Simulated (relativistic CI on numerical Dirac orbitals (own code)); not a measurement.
# K VII (K⁶⁺): levels and lines

Aim: the low levels of K⁶⁺, their labels and the strongest lines; further runs change one setting each.

The numbers are computed with relativistic CI on numerical Dirac orbitals (own code) version 4 (Dirac-Coulomb-Breit CI, KLI orbitals optimised for each configuration, model QED (radiative potential, 1s self-energy scaled to tabulated hydrogen-like ionisation energies)), except any that are marked as measured or tabulated.

## (1) The system

```
ion                       : K⁶⁺ (K VII)
nuclear charge            : 19
electrons                 : 13
isotope                   : A = 39
first configuration typed : [Ne] 3s2 3p
```

Outer shells as boxes (Hund's rule):

first configuration typed
```
[Ne] core
3s [↑↓]
3p [↑ ][  ][  ]
```

## (2) CI with the chosen configurations

Settings, as recorded:

```ini
atom K  Z=19  charge=6  electrons=13
nucleus A=39  rms_radius_fm=3.4349
hamiltonian dirac-coulomb  breit=on  qed=on  c_scale=1
orbitals kli  potential=per-configuration
slater_scale 1
correlation none
mixing on
configurations
  [Ne] 3s2 3p
  [Ne] 3s 3p2
  [Ne] 3s2 3d
  [Ne] 3p3
  [Ne] 3s 3p 3d
  [Ne] 3p2 3d
  [Ne] 3s2 4s
  [Ne] 3s 3d2
  [Ne] 3s2 4p
  [Ne] 3s2 4d
  [Ne] 3s2 4f
  [Ne] 3s 3p 4s
  [Ne] 3s2 5s
  [Ne] 3s 3p 4p
  [Ne] 3s2 5p
  [Ne] 3p 3d2
  [Ne] 3d3
  [Ne] 3d2 4s
  [Ne] 3d2 4p
  [Ne] 3d2 4d
end
```

Launch:

```console
> python run_levels.py task.json out
```

task.json lists these runs, among others, and the program works through them in turn.

## (4) Without the Breit term

Settings: those of step 2 with these lines changed.

```diff
@@ -2,3 +2,3 @@
 nucleus A=39  rms_radius_fm=3.4349
-hamiltonian dirac-coulomb  breit=on  qed=on  c_scale=1
+hamiltonian dirac-coulomb  breit=off  qed=on  c_scale=1
 orbitals kli  potential=per-configuration
```

## (5) The first configuration alone

Settings, as recorded:

```ini
atom K  Z=19  charge=6  electrons=13
nucleus A=39  rms_radius_fm=3.4349
hamiltonian dirac-coulomb  breit=on  qed=on  c_scale=1
orbitals kli  potential=per-configuration
slater_scale 1
correlation none
mixing on
configurations
  [Ne] 3s2 3p
end
```

(Steps that only read results are left out.)

Q: Predict the outcome of this session. Wanted: lowest level; first excitation; lowest level of the other parity; fastest E1 line; ionisation energy; mean error of paired levels.

As calculated:

| run | time | mean size of shift, levels followed (cm⁻¹) | lowest level | ionisation energy (eV) | mean error to measured (cm⁻¹) |
| --- | --- | --- | --- | --- | --- |
| main run | 0.63 s | 0 | 3p 2P°1/2 | 116.95 | 5706 |
| without the Breit term | 0.53 s | 114 | 3p 2P°1/2 | 116.99 | 5910 |
| the first configuration alone | 0.037 s | 95.7 | 3p 2P°1/2 | - | - |

The measured ionisation energy (NIST) is 117.56 eV.

| quantity | value |
| --- | --- |
| lowest level | 3p 2P°1/2 |
| first excitation | 3p 2P°3/2, 3085.5 cm⁻¹ |
| lowest level of the other parity | 3s 3p2 4P1/2, 112264 cm⁻¹ |
| levels in the model | 311 |
| fastest E1 line (by rate) to the lowest level among the lowest 164 of 311 levels | 38.79 nm, from 3d 2D3/2 |
| ionisation energy | 116.95 eV |
| ionisation energy, measured (NIST) | 117.56 eV |
| mean error of paired levels | 5706 cm⁻¹ over 66 |

**Reading.** The lowest level is 3p 2P°1/2, 96 % pure in LS and 96 % in jj coupling; over the low levels the means are 89 and 66 %, so LS coupling describes them better. Against the measured ionisation energy the result lies 0.51 % low. The largest mover is «without the Breit term» (114 cm⁻¹ on average). No change brings the levels clearly nearer the measured ones. Lifetimes count radiative decay inside the model alone.

**Sources of the measured values.**

NIST reports: ionisation energy of K⁶⁺ 117.56 ± 0.11 eV.

Timing: 3 timed runs behind this took 0.04 to 0.63 s of wall time each, on one thread of Intel Xeon Platinum 8375C (Ice Lake). The hosts were shared with other jobs.
